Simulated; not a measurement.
# ScAs: stress in a strained cell

ScAs is deformed so: x and y strained by +1 %, z held. What stress and forces result, by LAPW, PAW and all-electron datasets made for the crystal?

Method: DFT PBE, scalar-relativistic.

1 further run of the same task is left out (it didn't finish). Runs told in other sessions of the task aren't counted.

## (1) The system as given

Symmetry: Fm-3m, No. 225, cubic system. The conventional cell has a = 5.487 Å, b = 5.487 Å, c = 5.487 Å, α = 90.00°, β = 90.00°, γ = 90.00°. Sc (site symmetry m-3m) is surrounded by 6 As at 2.74 Å. As (site symmetry m-3m) is surrounded by 6 Sc at 2.74 Å.

Coordinates:

```cif
data_structure
_symmetry_space_group_name_H-M 'P 1'
_symmetry_Int_Tables_number 1
_cell_length_a 3.8799
_cell_length_b 3.8799
_cell_length_c 3.8799
_cell_angle_alpha 60.000
_cell_angle_beta 60.000
_cell_angle_gamma 60.000
_cell_volume 41.30
loop_
_atom_site_label
_atom_site_type_symbol
_atom_site_fract_x
_atom_site_fract_y
_atom_site_fract_z
_atom_site_occupancy
Sc1 Sc 0.00000 0.00000 0.00000 1
As1 As 0.50000 0.50000 0.50000 1
```

Atoms are numbered in the order of the input: Sc1, As2.

## (2) After the deformation

Space group Fm-3m before, I4/mmm after.

## (3) LAPW, all electrons

Input file input.yaml:

```yaml
crystal:
  lattice:
    - [0.0, 2.770935, 2.7435]
    - [2.770935, 0.0, 2.7435]
    - [2.770935, 2.770935, 0.0]
  atoms:
    - { symbol: Sc, position: [0.0, 0.0, 0.0] }
    - { symbol: As, position: [0.5, 0.5, 0.5] }
kpoints:
  mp_grid: { grid: [10, 10, 10] }
scf:
  occupations: { method: fermi_dirac, width: 0.03 }
hamiltonian:
  xc: pbe
  pseudopotentials: { kind: all_electron, lapw: { basis_error: 0.0005 } }
output:
  forces: true
  stress: true
  eigenvalues: true
```

Started as:

```
$ dft run input.yaml --threads 1 --pin off --max-ram 2048MiB --backend cpu --events-out ev --progress --plain --runs-dir out
```

What it wrote, cut to the lines that bear on the results:

```text
LAPW: plane waves up to 8.111 Å⁻¹, error target 5.0e-4 eV per atom; small_component_spin mean_spin; Sc in spheres of 1.378 Å, 11 of its electrons in bands, Dirac shells []; As in spheres of 1.366 Å, 23 of its electrons in bands, Dirac shells []
[...]
Pseudopotentials: kind: all_electron
Pseudopotential: Sc, LAPW, valence charge 11, Koelling and Harmon's equation, gaussian nucleus
Pseudopotential: As, LAPW, valence charge 23, Koelling and Harmon's equation, gaussian nucleus
Functional definition: PBE
[...]
Crystal: 2 atoms, lattice volume = 42.130 Å³
Basis set: ecut = 250.66947863061526 eV, 363 PW (Γ), exchange–correlation at level 2
Bands: 21, of which v1, the nominal top of the filled ones, is band 17 counted from 1 (16 counted from 0)
Symmetry: 16 space group operations
Space group: I4/mmm (ITA 139), of the structure as read, at distance tolerance 3.5e-5 Å
k-points: 102 of 1000
[...]
SCF iter   1: F=—  HF=-82322.503966 eV  |F-HF|=—  |Δ(HF+E_count)|=         —  Δρ=3.35e-2  dr2=8.91e-1  ethr=2.62e-3  ⟨swp⟩=2.0  Hψ=14103  notcnv=0
[...]
the basis was enlarged: its passes take 171.4 KiB over the memory plan, 1 of 1 planned eigensolver slots
[...]
SCF iter   8: F=-82322.235796 eV  HF=-82322.235796 eV  |F-HF|=1.53e-8  |Δ(HF+E_count)|=   8.73e-8  Δρ=3.34e-6  dr2=8.33e-9  ethr=4.97e-10  ⟨swp⟩=2.0  Hψ=6410  notcnv=0
[...]
SCF converged after 8 iterations
Free energy (F): -82322.235796 eV
[...]
E sigma→0 (E₀):  -82322.235041 eV
Entropy (-TS):   -0.001510 eV (-0.755 meV/atom)
Fermi energy:    11.218987 eV
[...]
--- Forces (eV/Å), atoms counted from 1 ---
  atom   1  Sc     0.00000000     0.00000000     0.00000000
  atom   2  As    -0.00000000     0.00000000     0.00000000
[...]
--- Stress (GPa, compression-positive) ---
       -2.229119       0.000000       0.000000
        0.000000      -2.229119       0.000000
        0.000000       0.000000      -0.818774
  P = ⅓ Tr σ = -1.7590 GPa (-17.590 kbar)
--- Band table (eV; the first three rows and the last of 102) ---
  k-point 0: bands = ["-173.0464", "-116.4193", "-116.4193", "-116.4159", "-38.5365", "-23.4762", "-23.4742", "-23.4615", "-23.4595", "-23.4595", "-17.1295", "-17.1295", "-17.1216", "-0.3509", "12.0101", "12.0101", "12.0159", "12.1238", "12.1238", "12.1806", "12.5142"]
[...]
```

Run time: 11 s. Hardware: 1 thread of Intel Xeon 6975P-C (Granite Rapids), shared host; peak memory 0.48 GiB.

Result: pressure -1.76 GPa; no gap.

## (4) Frozen-core PAW

Changes to input.yaml since step 3:

```diff
@@ -14,3 +14,3 @@
   xc: pbe
-  pseudopotentials: { kind: all_electron, lapw: { basis_error: 0.0005 } }
+  pseudopotentials: { kind: paw }
 output:
@@ -19 +19,2 @@
   eigenvalues: true
+  efg: { contact_densities: true }
```

Started as:

```
$ dft run input.yaml --threads 1 --pin off --max-ram 2048MiB --backend cpu --events-out ev --progress --plain --runs-dir out
```

What it wrote, cut to the lines that bear on the results:

```text
[...]
Pseudopotentials: kind: paw
Pseudopotential: Sc, paw, valence charge 11, recommended cutoff 420 eV (normal)
Pseudopotential: As, paw, valence charge 15, recommended cutoff 420 eV (normal)
[... 1 set-up line as earlier in the session ...]
[...]
Crystal: 2 atoms, lattice volume = 42.130 Å³
Basis set: ecut = 420 eV, 869 PW (Γ), exchange–correlation on 54×54×54 points (8 copies of the dense FFT grid, shifted against one another)
Bands: 17, of which v1, the nominal top of the filled ones, is band 13 counted from 1 (12 counted from 0)
[... 2 set-up lines as earlier in the session ...]
k-points: 102 of 1000
[...]
SCF iter   1: F=—  HF=-6994.701385 eV  |F-HF|=—  |Δ(HF+E_count)|=         —  Δρ=6.34e-4  dr2=1.08e-4  ethr=1.77e-3  ⟨swp⟩=5.0  Hψ=7286  notcnv=0
[...]
  atom   1  Sc     0.00000000     0.00000000     0.00000000
  atom   2  As     0.00000000    -0.00000000     0.00000000
[...]
--- Stress (GPa, compression-positive) ---
       -2.230095       0.000000       0.000000
        0.000000      -2.230095       0.000000
        0.000000       0.000000      -0.821144
  P = ⅓ Tr σ = -1.7604 GPa (-17.604 kbar)
--- PAW observables at the nuclei: V_zz in 10²¹ V/m², potentials from the cell's mean, atoms counted from 1 ---
  atom   1  Sc V_zz =    -0.450931   η = 0.0000   by run symmetry: allowed
            electrostatic potential = -2369.487776 V   contact ρ = 48555.142205 e/Å³
  atom   2  As V_zz =    -0.809837   η = 0.0000   by run symmetry: allowed
            electrostatic potential = -4516.889676 V   contact ρ = 235490.213101 e/Å³
--- Band table (eV; the first three rows and the last of 102) ---
  k-point 0: bands = ["-39.0485", "-23.9801", "-23.9781", "-23.9653", "-23.9633", "-23.9633", "-17.6424", "-17.6424", "-17.6346", "-0.8650", "11.4974", "11.4974", "11.5031", "11.6108", "11.6108", "11.6676", "12.0011"]
[...]
```

Wall time 3 s (1 thread of Intel Xeon 6975P-C (Granite Rapids), shared host); peak memory 0.47 GiB.

Result: pressure -1.76 GPa; no gap; Vzz Sc1 -0.45 (η = 0.00), As2 -0.81 (η = 0.00) (10²¹ V/m²).

## (5) All-electron PAW on datasets made for the crystal

Changes to input.yaml since step 4:

```diff
@@ -14,3 +14,3 @@
   xc: pbe
-  pseudopotentials: { kind: paw }
+  pseudopotentials: { kind: all_electron, datasets: crystal }
 output:
```

Started as:

```
$ dft run input.yaml --threads 1 --pin off --max-ram 2048MiB --backend cpu --events-out ev --progress --plain --runs-dir out
```

What it wrote, cut to the lines that bear on the results:

```text
[...]
[... 1 set-up line as earlier in the session ...]
Pseudopotential: Sc, paw, valence charge 11, recommended cutoff 240 eV (normal), Koelling and Harmon's equation, gaussian nucleus
Pseudopotential: As, paw, valence charge 15, recommended cutoff 240 eV (normal), Koelling and Harmon's equation, gaussian nucleus
[... 1 set-up line as earlier in the session ...]
[...]
Crystal: 2 atoms, lattice volume = 42.130 Å³
Basis set: ecut = 240 eV, 339 PW (Γ), exchange–correlation on 40×40×40 points (8 copies of the dense FFT grid, shifted against one another)
Bands: 12, of which v1, the nominal top of the filled ones, is band 8 counted from 1 (7 counted from 0)
[... 2 set-up lines as earlier in the session ...]
k-points: 102 of 1000
[...]
  atom   1  Sc    -0.00000000    -0.00000000     0.00000000
  atom   2  As     0.00000000    -0.00000000     0.00000000
[...]
--- Stress (GPa, compression-positive) ---
       -2.229201       0.000000       0.000000
        0.000000      -2.229201       0.000000
        0.000000       0.000000      -0.818851
  P = ⅓ Tr σ = -1.7591 GPa (-17.591 kbar)
  It holds what live shells' own plane waves past their cutoff add
--- PAW observables at the nuclei: V_zz in 10²¹ V/m², potentials from the cell's mean, atoms counted from 1 ---
  atom   1  Sc V_zz =    -0.462762   η = 0.0000   by run symmetry: allowed
            electrostatic potential = -2369.456581 V   contact ρ = 48600.940501 e/Å³
  atom   2  As V_zz =    -0.810775   η = 0.0000   by run symmetry: allowed
            electrostatic potential = -4516.819590 V   contact ρ = 235561.558449 e/Å³
--- Band table (eV; the first three rows and the last of 102) ---
  k-point 0: bands = ["-38.5367", "-17.1296", "-17.1296", "-17.1218", "-0.3509", "12.0102", "12.0102", "12.0159", "12.1237", "12.1237"]
[...]
```

It took 12 s on 1 thread of Intel Xeon 6975P-C (Granite Rapids), shared host; peak memory 0.71 GiB.

In short: pressure -1.76 GPa; no gap; Vzz Sc1 -0.46 (η = 0.00), As2 -0.81 (η = 0.00) (10²¹ V/m²).

## (6) Side by side

Stress (GPa, compression positive):

```
          method     xx     yy     zz    yz    xz    xy
            LAPW  -2.23  -2.23  -0.82  0.00  0.00  0.00
             PAW  -2.23  -2.23  -0.82  0.00  0.00  0.00
crystal datasets  -2.23  -2.23  -0.82  0.00  0.00  0.00
```

| method | pressure (GPa) | Vzz Sc1 (10²¹ V/m²) | Vzz As2 (10²¹ V/m²) | SCF cycles, by the record's count | time |
| --- | --- | --- | --- | --- | --- |
| LAPW | -1.76 | – | – | 8 | 11 s |
| PAW | -1.76 | -0.45 | -0.81 | 6 | 3 s |
| crystal datasets | -1.76 | -0.46 | -0.81 | 11 | 12 s |

## (7) Results

| quantity | value |
| --- | --- |
| pressure | LAPW -1.76, PAW -1.76, crystal datasets -1.76 GPa |
| largest shear or deviatoric stress (LAPW) | 0.94 GPa |

In words: The largest part of the stress beyond the pressure is 0.94 GPa in size, in the zz component; the atoms are carried along and not relaxed. No run of the undeformed cell stands beside it, so pressure and stress hold what the given cell had before the change, as far as its symmetry allows. PAW: stress within 0.01 GPa of LAPW. Crystal datasets: stress within 0.01 GPa of LAPW.
